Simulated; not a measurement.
# CH5AlFN (singlet): geometry optimisation

Aim: relax a generated start of CH5AlFN (singlet) and see which bonds hold.

Computed with an electronic-structure code, Gaussian basis. Level: RKS PBE0/def2-SVP.

**1. The starting structure**

9 atoms, charge 0, spin multiplicity 1.

Atoms are counted from 1 here; the program's logs count them from 0.

Bond lengths: C1–N2 1.440 Å, C1–H5 1.172 Å, C1–H6 1.146 Å, C1–H7 1.086 Å, N2–Al3 1.893 Å, N2–H8 1.026 Å, Al3–F4 1.890 Å, Al3–H9 1.648 Å. Angles: N2–C1–H5 107.7°, N2–C1–H6 111.1°, N2–C1–H7 115.7°, H5–C1–H6 103.1°, H5–C1–H7 107.8°, H6–C1–H7 110.7°, C1–N2–Al3 108.7°, C1–N2–H8 105.8°, Al3–N2–H8 106.0°, N2–Al3–F4 121.0°, N2–Al3–H9 121.6°, F4–Al3–H9 117.3°.

The start is a generated structure. Sticks and bond lists go by distance. 

**2. Relaxation**

File in.yaml:

```yaml
crystal:
  periodic: [false, false, false]
  atoms:
    - {symbol: C, position_ang: [-0.323900, 0.746800, -0.869000]}
    - {symbol: N, position_ang: [-0.841300, -0.264800, 0.015100]}
    - {symbol: Al, position_ang: [0.511800, -0.741800, 1.249800]}
    - {symbol: F, position_ang: [2.209800, -1.321700, 0.656600]}
    - {symbol: H, position_ang: [-1.179100, 1.038600, -1.615600]}
    - {symbol: H, position_ang: [-0.126200, 1.724900, -0.305000]}
    - {symbol: H, position_ang: [0.544500, 0.460300, -1.455400]}
    - {symbol: H, position_ang: [-0.994700, -1.093600, -0.569300]}
    - {symbol: H, position_ang: [0.287500, -0.595000, 2.875600]}
basis:
  gaussian: {orbitals: def2-SVP}
hamiltonian: {xc: pbe0}
relax: {f_tol: 0.01, max_steps: 150}
```

Started as:

```bash
dft run in.yaml --threads 1 --pin off --events-out ev --progress --plain --max-ram 24576MiB --backend cuda --devices 0, --max-vram 18GiB
```

Output, cut to the lines that bear on the results:

```text
Functional definition: PBE0
  name "PBE0"
  cite "Adamo & Barone, J. Chem. Phys. 110, 6158 (1999) doi:10.1063/1.478522"
  cite "Perdew, Burke & Ernzerhof, Phys. Rev. Lett. 77, 3865 (1996) doi:10.1103/PhysRevLett.77.3865"
  parent pbe
[...]
906 factors; integrals over basis functions are off by at most 3.8e-4 eV
[...]
mean field -11908.56241104 eV, -437.6315966923 hartree, gradient 8.0e-5 eV, S^2 0.000000; 0 other end points of the search recorded, 0 dependent functions left out
[...]
reference -11908.56244084 eV, -437.6315977874 hartree; 20, 20 occupied and 65, 65 virtual orbitals, 906 factors
relax step   1: F+E_penalty+E_count = -11908.56241104 eV  Δ(F+E_penalty+E_count) = +0.000e0 eV  max|allowed force component| = 3.474e0 eV/Å  Δτ_max = 0.0000 Å  (24 SCF iters, accepted)
[...]
relax step   6: F+E_penalty+E_count = -11909.50375259 eV  Δ(F+E_penalty+E_count) = -2.106e-2 eV  max|allowed force component| = 1.709e-1 eV/Å  Δτ_max = 0.0610 Å  (27 SCF iters, accepted)
[...]
relax step  11: F+E_penalty+E_count = -11909.72144091 eV  Δ(F+E_penalty+E_count) = -9.317e-2 eV  max|allowed force component| = 5.370e-1 eV/Å  Δτ_max = 0.1991 Å  (28 SCF iters, accepted)
[...]
relax step  16: F+E_penalty+E_count = -11909.92191475 eV  Δ(F+E_penalty+E_count) = -2.399e-3 eV  max|allowed force component| = 2.470e-2 eV/Å  Δτ_max = 0.0510 Å  (27 SCF iters, accepted)
[...]
relax step  20: F+E_penalty+E_count = -11909.92202017 eV  Δ(F+E_penalty+E_count) = +2.971e-4 eV  max|allowed force component| = 3.399e-2 eV/Å  Δτ_max = 0.0117 Å  (22 SCF iters, rejected (line search))
[...]
relax step  21: F+E_penalty+E_count = -11909.92233628 eV  Δ(F+E_penalty+E_count) = -1.906e-5 eV  max|allowed force component| = 1.152e-3 eV/Å  Δτ_max = 0.0018 Å  (20 SCF iters, accepted)
906 factors; integrals over basis functions are off by at most 4.7e-4 eV
[...]
mean field -11909.92233628 eV, -437.6815730231 hartree, gradient 7.9e-5 eV, S^2 0.000000; 1 other end points of the search recorded, 0 dependent functions left out
[...]
reference -11909.92236565 eV, -437.6815741022 hartree; 20, 20 occupied and 65, 65 virtual orbitals, 906 factors
Total energy: -11909.92236565 eV, -437.6815741022 hartree
Atom 0 at    -0.241392     0.672683    -1.064979 Å, force    -0.000788     0.000334    -0.001152 eV/Å
Atom 1 at    -0.485548    -0.285867    -0.010223 Å, force     0.000736    -0.000550     0.000270 eV/Å
Atom 2 at     0.548223    -0.738751     1.348364 Å, force    -0.000145     0.000273    -0.000290 eV/Å
Atom 3 at     2.028165     0.019715     1.479334 Å, force    -0.000114    -0.000177     0.000032 eV/Å
Atom 4 at    -0.986363     1.489457    -1.078880 Å, force     0.000385    -0.000308     0.000376 eV/Å
Atom 5 at     0.745272     1.140754    -0.928849 Å, force    -0.000368    -0.000322     0.000206 eV/Å
Atom 6 at    -0.242883     0.210344    -2.069258 Å, force     0.000031     0.000138     0.000844 eV/Å
Atom 7 at    -1.390032    -0.739282    -0.103082 Å, force     0.000418     0.000382    -0.000213 eV/Å
Atom 8 at     0.112958    -1.815354     2.410372 Å, force    -0.000154     0.000229    -0.000072 eV/Å
Dipole moment:    -0.412271    -0.062781    -0.228216 e Å
```

It took 65 s on 1 × NVIDIA H100 80GB HBM3 with 1 thread of AMD EPYC 7R13 (Zen 3), shared host; peak host memory 0.76 GiB.

Step by step: (the energy doesn't fall at every step)

```csv
step,energy from step 1 (eV),largest force component (eV/Å)
1,0.0000,3.4745
2,-0.6902,1.9795
3,-0.8702,1.2813
4,-0.9203,0.3286
5,-0.9141,0.5860
6,-0.9413,0.1709
7,-0.9575,0.0851
8,-0.9785,0.2746
9,-1.0096,0.5591
10,-1.0659,0.8862
11,-1.1590,0.5370
12,-1.2396,0.4105
13,-1.3026,0.2970
14,-1.3413,0.2715
15,-1.3571,0.1017
16,-1.3595,0.0247
17,-1.3527,0.3685
18,-1.3599,0.0104
19,-1.3599,0.0099
20,-1.3596,0.0340
21,-1.3599,0.0012
```

The force was under the threshold of 0.01 eV/Å already at step 19, but the program went on to step 21.

Close pairs (by a distance rule), those that changed most:

```csv
bond,before (Å),after (Å),change (Å)
Al3–F4,1.890,1.668,-0.222
N2–Al3,1.893,1.766,-0.127
Al3–H9,1.648,1.574,-0.074
C1–H5,1.172,1.106,-0.067
C1–H6,1.146,1.101,-0.046
C1–H7,1.086,1.106,+0.019
N2–H8,1.026,1.016,-0.010
C1–N2,1.440,1.446,+0.006
```

Mulliken charges at the end point, from the report:

```csv
atom,value (e)
C1,0.05
N2,-0.53
Al3,0.80
F4,-0.42
H5,0.04
H6,0.05
H7,0.04
H8,0.15
H9,-0.17
```

At the end: Bond lengths: C1–N2 1.446 Å, C1–H5 1.106 Å, C1–H6 1.101 Å, C1–H7 1.106 Å, N2–Al3 1.766 Å, N2–H8 1.016 Å, Al3–F4 1.668 Å, Al3–H9 1.574 Å. Angles: N2–C1–H5 112.7°, N2–C1–H6 110.1°, N2–C1–H7 112.7°, H5–C1–H6 106.9°, H5–C1–H7 107.3°, H6–C1–H7 106.9°, C1–N2–Al3 129.2°, C1–N2–H8 112.3°, Al3–N2–H8 118.5°, N2–Al3–F4 117.6°, N2–Al3–H9 122.2°, F4–Al3–H9 120.2°.

**3. Outcome**

| quantity | value |
| --- | --- |
| steps | 21 |
| energy gained | 1.360 eV |
| shift from the start (rms) | 0.942 Å |
| total energy | -11909.9224 eV |
| dipole moment | 2.28 D |

In words: The bonds of the start are those of the end. Al3–F4 went from 1.890 to 1.668 Å. No vibrations were run, so this is a stationary point, not a proven minimum, and this spin need not be the ground state's.
